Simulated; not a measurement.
# WF (doublet): PBE, BLYP, r2SCAN, B97M-V, PBE0, B3LYP, wB97M-V over vertical spin and charge gaps, def2-QZVPP, part 2 of 3


**12. r2SCAN, charge 1, singlet**

The input, in.yaml:

```yaml
crystal:
  periodic: [false, false, false]
  atoms:
    - {symbol: W, position_ang: [0.000000, 0.000000, 0.000000]}
    - {symbol: F, position_ang: [0.000000, 0.000000, 1.827922]}
basis:
  gaussian: {orbitals: "def2-QZVPP.json"}
total_charge: 1
magnetization: {spin_polarized: true, initial_magnetization: 0}
hamiltonian: {xc: {name: r2SCAN}}
```

The run is started by

```console
> dft run in.yaml --threads 2 --pin off --events-out ev --progress --plain --max-ram 24576MiB --backend cuda --devices 0, --max-vram 18GiB
```

Log, cut to the lines that bear on the results:

```text
Functional definition: r2SCAN
  name "r2SCAN"
  cite "Furness, Kaplan, Ning, Perdew & Sun, J. Phys. Chem. Lett. 11, 8208 (2020) doi:10.1021/acs.jpclett.0c02405"
  cite "Furness, Kaplan, Ning, Perdew & Sun, J. Phys. Chem. Lett. 11, 9248 (2020) doi:10.1021/acs.jpclett.0c03077"
  parent r2scan
[...]
606 factors; their error is unknown
[...]
mean field -4532.54068791 eV, -166.5677980143 hartree, gradient 2.7e-6 eV, S^2 1.955039; 10 other end points of the search recorded, 0 dependent functions left out
reference -4532.54069825 eV, -166.5677983944 hartree; 11, 11 occupied and 127, 127 virtual orbitals, 606 factors
Total energy: -4532.54069825 eV, -166.5677983944 hartree
```

Wall time 26 s (1 × H100 (card shared with other runs) with 2 threads of AMD EPYC 7R13, shared host); peak host memory 0.84 GiB.

From the report: ⟨S²⟩ of the determinant 1.955 (pure singlet: 0.00). The determinant is far from a pure spin state, so its energy mixes those of several spin states (harmless only where they are near-degenerate, as at dissociation).

From charge 0, doublet: +190.8 kcal/mol.

**13. r2SCAN, charge 1, triplet**

in.yaml: that of step 12 with these lines changed.

```diff
@@ -8,3 +8,3 @@
 total_charge: 1
-magnetization: {spin_polarized: true, initial_magnetization: 0}
+magnetization: {spin_polarized: true, initial_magnetization: 2}
 hamiltonian: {xc: {name: r2SCAN}}
```

The command is unchanged.

Log, cut to the lines that bear on the results:

```text
Functional definition: r2SCAN
  name "r2SCAN"
  cite "Furness, Kaplan, Ning, Perdew & Sun, J. Phys. Chem. Lett. 11, 8208 (2020) doi:10.1021/acs.jpclett.0c02405"
  cite "Furness, Kaplan, Ning, Perdew & Sun, J. Phys. Chem. Lett. 11, 9248 (2020) doi:10.1021/acs.jpclett.0c03077"
  parent r2scan
[...]
606 factors; their error is unknown
[...]
mean field -4532.90680020 eV, -166.5812523926 hartree, gradient 3.7e-6 eV, S^2 2.985965; 22 other end points of the search recorded, 0 dependent functions left out
reference -4532.90681053 eV, -166.5812527725 hartree; 12, 10 occupied and 126, 128 virtual orbitals, 606 factors
Total energy: -4532.90681053 eV, -166.5812527725 hartree
```

It took 31 s on 1 × H100 (card shared with other runs) with 2 threads of AMD EPYC 7R13, shared host; peak host memory 0.82 GiB.

From the report: ⟨S²⟩ of the determinant 2.986 (pure triplet: 2.00). The determinant is far from a pure spin state, so its energy mixes those of several spin states (harmless only where they are near-degenerate, as at dissociation).

From charge 0, doublet: +182.4 kcal/mol.

**14. B97M-V, charge 0, doublet**

The input, in.yaml:

```yaml
crystal:
  periodic: [false, false, false]
  atoms:
    - {symbol: W, position_ang: [0.000000, 0.000000, 0.000000]}
    - {symbol: F, position_ang: [0.000000, 0.000000, 1.827922]}
basis:
  gaussian: {orbitals: "def2-QZVPP.json"}
magnetization: {spin_polarized: true, initial_magnetization: 1}
hamiltonian: {xc: {name: B97M-V}}
```

The command is unchanged.

Log, cut to the lines that bear on the results:

```text
Functional definition: B97M-V
  name "B97M-V"
  cite "Mardirossian & Head-Gordon, J. Chem. Phys. 142, 074111 (2015) doi:10.1063/1.4907719"
  cite "Becke, J. Chem. Phys. 107, 8554 (1997) doi:10.1063/1.475007"
  cite "Vydrov & Van Voorhis, J. Chem. Phys. 133, 244103 (2010) doi:10.1063/1.3521275"
  # Of w^i u^j: cxij and so on, Table III.
[...]
  gx(w, u) = cx00 + cx01*u + cx02*u^2 + (cx10 + cx11*u)*w
[...]
  gos(w, u) = cos00 + cos01*u + cos03*u^3 + cos10*w + cos32*w^3*u^2
[...]
      + integral(e_c_pw_mod_opposite_spin*gos(b97_w_opposite, b97_u_opposite)) + vv10(b, c)
606 factors; their error is unknown
[...]
mean field -4539.46795464 eV, -166.8223703712 hartree, gradient 9.7e-6 eV, S^2 2.056144; 8 other end points of the search recorded, 0 dependent functions left out
reference -4539.46801115 eV, -166.8223724477 hartree; 12, 11 occupied and 126, 127 virtual orbitals, 606 factors
Total energy: -4539.46801115 eV, -166.8223724477 hartree
```

Wall time 73 s (1 × H100 (card shared with other runs) with 2 threads of AMD EPYC 7R13, shared host); peak host memory 0.9 GiB.

From the report: ⟨S²⟩ of the determinant 2.056 (pure doublet: 0.75). The determinant is far from a pure spin state, so its energy mixes those of several spin states (harmless only where they are near-degenerate, as at dissociation).

**15. B97M-V, charge 0, quartet**

in.yaml: that of step 14 with these lines changed.

```diff
@@ -7,3 +7,3 @@
   gaussian: {orbitals: "def2-QZVPP.json"}
-magnetization: {spin_polarized: true, initial_magnetization: 1}
+magnetization: {spin_polarized: true, initial_magnetization: 3}
 hamiltonian: {xc: {name: B97M-V}}
```

Same command.

Log, cut to the lines that bear on the results:

```text
Functional definition: B97M-V
  name "B97M-V"
  cite "Mardirossian & Head-Gordon, J. Chem. Phys. 142, 074111 (2015) doi:10.1063/1.4907719"
  cite "Becke, J. Chem. Phys. 107, 8554 (1997) doi:10.1063/1.475007"
  cite "Vydrov & Van Voorhis, J. Chem. Phys. 133, 244103 (2010) doi:10.1063/1.3521275"
  # Of w^i u^j: cxij and so on, Table III.
[...]
  gx(w, u) = cx00 + cx01*u + cx02*u^2 + (cx10 + cx11*u)*w
[...]
  gos(w, u) = cos00 + cos01*u + cos03*u^3 + cos10*w + cos32*w^3*u^2
[...]
      + integral(e_c_pw_mod_opposite_spin*gos(b97_w_opposite, b97_u_opposite)) + vv10(b, c)
606 factors; their error is unknown
[...]
mean field -4540.01647534 eV, -166.8425281349 hartree, gradient 7.6e-6 eV, S^2 4.080458; 20 other end points of the search recorded, 0 dependent functions left out
reference -4540.01653229 eV, -166.8425302281 hartree; 13, 10 occupied and 125, 128 virtual orbitals, 606 factors
Total energy: -4540.01653229 eV, -166.8425302281 hartree
```

Run time: 16 s. Hardware: 1 × H100 (card shared with other runs) with 2 threads of AMD EPYC 7R13, shared host; peak host memory 0.91 GiB.

From the report: ⟨S²⟩ of the determinant 4.080 (pure quartet: 3.75).

From charge 0, doublet: -12.6 kcal/mol.

**16. B97M-V, charge 1, singlet**

in.yaml: that of step 15 with these lines changed.

```diff
@@ -7,3 +7,4 @@
   gaussian: {orbitals: "def2-QZVPP.json"}
-magnetization: {spin_polarized: true, initial_magnetization: 3}
+total_charge: 1
+magnetization: {spin_polarized: true, initial_magnetization: 0}
 hamiltonian: {xc: {name: B97M-V}}
```

The command is unchanged.

Log, cut to the lines that bear on the results:

```text
Functional definition: B97M-V
  name "B97M-V"
  cite "Mardirossian & Head-Gordon, J. Chem. Phys. 142, 074111 (2015) doi:10.1063/1.4907719"
  cite "Becke, J. Chem. Phys. 107, 8554 (1997) doi:10.1063/1.475007"
  cite "Vydrov & Van Voorhis, J. Chem. Phys. 133, 244103 (2010) doi:10.1063/1.3521275"
  # Of w^i u^j: cxij and so on, Table III.
[...]
  gx(w, u) = cx00 + cx01*u + cx02*u^2 + (cx10 + cx11*u)*w
[...]
  gos(w, u) = cos00 + cos01*u + cos03*u^3 + cos10*w + cos32*w^3*u^2
[...]
      + integral(e_c_pw_mod_opposite_spin*gos(b97_w_opposite, b97_u_opposite)) + vv10(b, c)
606 factors; their error is unknown
[...]
mean field -4531.24979486 eV, -166.5203585696 hartree, gradient 5.4e-6 eV, S^2 1.875191; 16 other end points of the search recorded, 0 dependent functions left out
reference -4531.24984124 eV, -166.5203602741 hartree; 11, 11 occupied and 127, 127 virtual orbitals, 606 factors
Total energy: -4531.24984124 eV, -166.5203602741 hartree
```

Wall time 41 s (1 × H100 (card shared with other runs) with 2 threads of AMD EPYC 7R13, shared host); peak host memory 0.91 GiB.

From the report: ⟨S²⟩ of the determinant 1.875 (pure singlet: 0.00). The determinant is far from a pure spin state, so its energy mixes those of several spin states (harmless only where they are near-degenerate, as at dissociation).

From charge 0, doublet: +189.5 kcal/mol.

**17. B97M-V, charge 1, triplet**

in.yaml: that of step 16 with these lines changed.

```diff
@@ -8,3 +8,3 @@
 total_charge: 1
-magnetization: {spin_polarized: true, initial_magnetization: 0}
+magnetization: {spin_polarized: true, initial_magnetization: 2}
 hamiltonian: {xc: {name: B97M-V}}
```

The command is unchanged.

Log, cut to the lines that bear on the results:

```text
Functional definition: B97M-V
  name "B97M-V"
  cite "Mardirossian & Head-Gordon, J. Chem. Phys. 142, 074111 (2015) doi:10.1063/1.4907719"
  cite "Becke, J. Chem. Phys. 107, 8554 (1997) doi:10.1063/1.475007"
  cite "Vydrov & Van Voorhis, J. Chem. Phys. 133, 244103 (2010) doi:10.1063/1.3521275"
  # Of w^i u^j: cxij and so on, Table III.
[...]
  gx(w, u) = cx00 + cx01*u + cx02*u^2 + (cx10 + cx11*u)*w
[...]
  gos(w, u) = cos00 + cos01*u + cos03*u^3 + cos10*w + cos32*w^3*u^2
[...]
      + integral(e_c_pw_mod_opposite_spin*gos(b97_w_opposite, b97_u_opposite)) + vv10(b, c)
606 factors; their error is unknown
[...]
mean field -4531.58545309 eV, -166.5326937822 hartree, gradient 6.3e-6 eV, S^2 2.924541; 28 other end points of the search recorded, 0 dependent functions left out
reference -4531.58550030 eV, -166.5326955171 hartree; 12, 10 occupied and 126, 128 virtual orbitals, 606 factors
Total energy: -4531.58550030 eV, -166.5326955171 hartree
```

It took 32 s on 1 × H100 (card shared with other runs) with 2 threads of AMD EPYC 7R13, shared host; peak host memory 0.9 GiB.

From the report: ⟨S²⟩ of the determinant 2.925 (pure triplet: 2.00). The determinant is far from a pure spin state, so its energy mixes those of several spin states (harmless only where they are near-degenerate, as at dissociation).

From charge 0, doublet: +181.8 kcal/mol.

**18. PBE0, charge 0, doublet**

The input, in.yaml:

```yaml
crystal:
  periodic: [false, false, false]
  atoms:
    - {symbol: W, position_ang: [0.000000, 0.000000, 0.000000]}
    - {symbol: F, position_ang: [0.000000, 0.000000, 1.827922]}
basis:
  gaussian: {orbitals: "def2-QZVPP.json"}
magnetization: {spin_polarized: true, initial_magnetization: 1}
hamiltonian: {xc: {name: PBE0}}
output: {orbitals: {seedname: orbitals}}
```

The command is unchanged.

Log, cut to the lines that bear on the results:

```text
Functional definition: PBE0
  name "PBE0"
  cite "Adamo & Barone, J. Chem. Phys. 110, 6158 (1999) doi:10.1063/1.478522"
  cite "Perdew, Burke & Ernzerhof, Phys. Rev. Lett. 77, 3865 (1996) doi:10.1103/PhysRevLett.77.3865"
  parent pbe
[...]
661 factors; their error is unknown
[...]
mean field -4537.83855969 eV, -166.7624912112 hartree, gradient 1.2e-5 eV, S^2 2.318079; 11 other end points of the search recorded, 0 dependent functions left out
reference -4537.83858879 eV, -166.7624922804 hartree; 12, 11 occupied and 126, 127 virtual orbitals, 661 factors
Total energy: -4537.83858879 eV, -166.7624922804 hartree
```

Run time: 24 s. Hardware: 1 × H100 (card shared with other runs) with 2 threads of AMD EPYC 7R13, shared host; peak host memory 0.82 GiB.

From the report: ⟨S²⟩ of the determinant 2.318 (pure doublet: 0.75). The determinant is far from a pure spin state, so its energy mixes those of several spin states (harmless only where they are near-degenerate, as at dissociation).

**19. PBE0, charge 0, quartet**

in.yaml: that of step 18 with these lines changed.

```diff
@@ -7,3 +7,3 @@
   gaussian: {orbitals: "def2-QZVPP.json"}
-magnetization: {spin_polarized: true, initial_magnetization: 1}
+magnetization: {spin_polarized: true, initial_magnetization: 3}
 hamiltonian: {xc: {name: PBE0}}
```

Same command.

Log, cut to the lines that bear on the results:

```text
Functional definition: PBE0
  name "PBE0"
  cite "Adamo & Barone, J. Chem. Phys. 110, 6158 (1999) doi:10.1063/1.478522"
  cite "Perdew, Burke & Ernzerhof, Phys. Rev. Lett. 77, 3865 (1996) doi:10.1103/PhysRevLett.77.3865"
  parent pbe
[...]
661 factors; their error is unknown
[...]
mean field -4538.34336102 eV, -166.7810423178 hartree, gradient 3.0e-5 eV, S^2 4.257709; 11 other end points of the search recorded, 0 dependent functions left out
reference -4538.34339027 eV, -166.7810433928 hartree; 13, 10 occupied and 125, 128 virtual orbitals, 661 factors
Total energy: -4538.34339027 eV, -166.7810433928 hartree
```

Wall time 8.5 s (1 × H100 (card shared with other runs) with 2 threads of AMD EPYC 7R13, shared host); peak host memory 0.81 GiB.

From the report: ⟨S²⟩ of the determinant 4.258 (pure quartet: 3.75). The determinant is far from a pure spin state, so its energy mixes those of several spin states (harmless only where they are near-degenerate, as at dissociation).

From charge 0, doublet: -11.6 kcal/mol.

**20. PBE0, charge 1, singlet**

in.yaml: that of step 19 with these lines changed.

```diff
@@ -7,3 +7,4 @@
   gaussian: {orbitals: "def2-QZVPP.json"}
-magnetization: {spin_polarized: true, initial_magnetization: 3}
+total_charge: 1
+magnetization: {spin_polarized: true, initial_magnetization: 0}
 hamiltonian: {xc: {name: PBE0}}
```

The command is unchanged.

Log, cut to the lines that bear on the results:

```text
Functional definition: PBE0
  name "PBE0"
  cite "Adamo & Barone, J. Chem. Phys. 110, 6158 (1999) doi:10.1063/1.478522"
  cite "Perdew, Burke & Ernzerhof, Phys. Rev. Lett. 77, 3865 (1996) doi:10.1103/PhysRevLett.77.3865"
  parent pbe
[...]
661 factors; their error is unknown
[...]
mean field -4529.58813571 eV, -166.4592937224 hartree, gradient 4.8e-6 eV, S^2 1.949620; 8 other end points of the search recorded, 0 dependent functions left out
reference -4529.58815858 eV, -166.4592945626 hartree; 11, 11 occupied and 127, 127 virtual orbitals, 661 factors
Total energy: -4529.58815858 eV, -166.4592945626 hartree
```

Wall time 29 s (1 × H100 (card shared with other runs) with 2 threads of AMD EPYC 7R13, shared host); peak host memory 0.83 GiB.

From the report: ⟨S²⟩ of the determinant 1.950 (pure singlet: 0.00). The determinant is far from a pure spin state, so its energy mixes those of several spin states (harmless only where they are near-degenerate, as at dissociation).

From charge 0, doublet: +190.3 kcal/mol.

**21. PBE0, charge 1, triplet**

in.yaml: that of step 20 with these lines changed.

```diff
@@ -8,3 +8,3 @@
 total_charge: 1
-magnetization: {spin_polarized: true, initial_magnetization: 0}
+magnetization: {spin_polarized: true, initial_magnetization: 2}
 hamiltonian: {xc: {name: PBE0}}
```

Launched as before.

Log, cut to the lines that bear on the results:

```text
Functional definition: PBE0
  name "PBE0"
  cite "Adamo & Barone, J. Chem. Phys. 110, 6158 (1999) doi:10.1063/1.478522"
  cite "Perdew, Burke & Ernzerhof, Phys. Rev. Lett. 77, 3865 (1996) doi:10.1103/PhysRevLett.77.3865"
  parent pbe
[...]
661 factors; their error is unknown
[...]
mean field -4529.94810667 eV, -166.4725224111 hartree, gradient 2.0e-6 eV, S^2 2.990437; 21 other end points of the search recorded, 0 dependent functions left out
reference -4529.94812987 eV, -166.4725232635 hartree; 12, 10 occupied and 126, 128 virtual orbitals, 661 factors
Total energy: -4529.94812987 eV, -166.4725232635 hartree
```

Run time: 11 s. Hardware: 1 × H100 (card shared with other runs) with 2 threads of AMD EPYC 7R13, shared host; peak host memory 0.83 GiB.

From the report: ⟨S²⟩ of the determinant 2.990 (pure triplet: 2.00). The determinant is far from a pure spin state, so its energy mixes those of several spin states (harmless only where they are near-degenerate, as at dissociation).

From charge 0, doublet: +182.0 kcal/mol.

(Continued in part 3 of 3.)
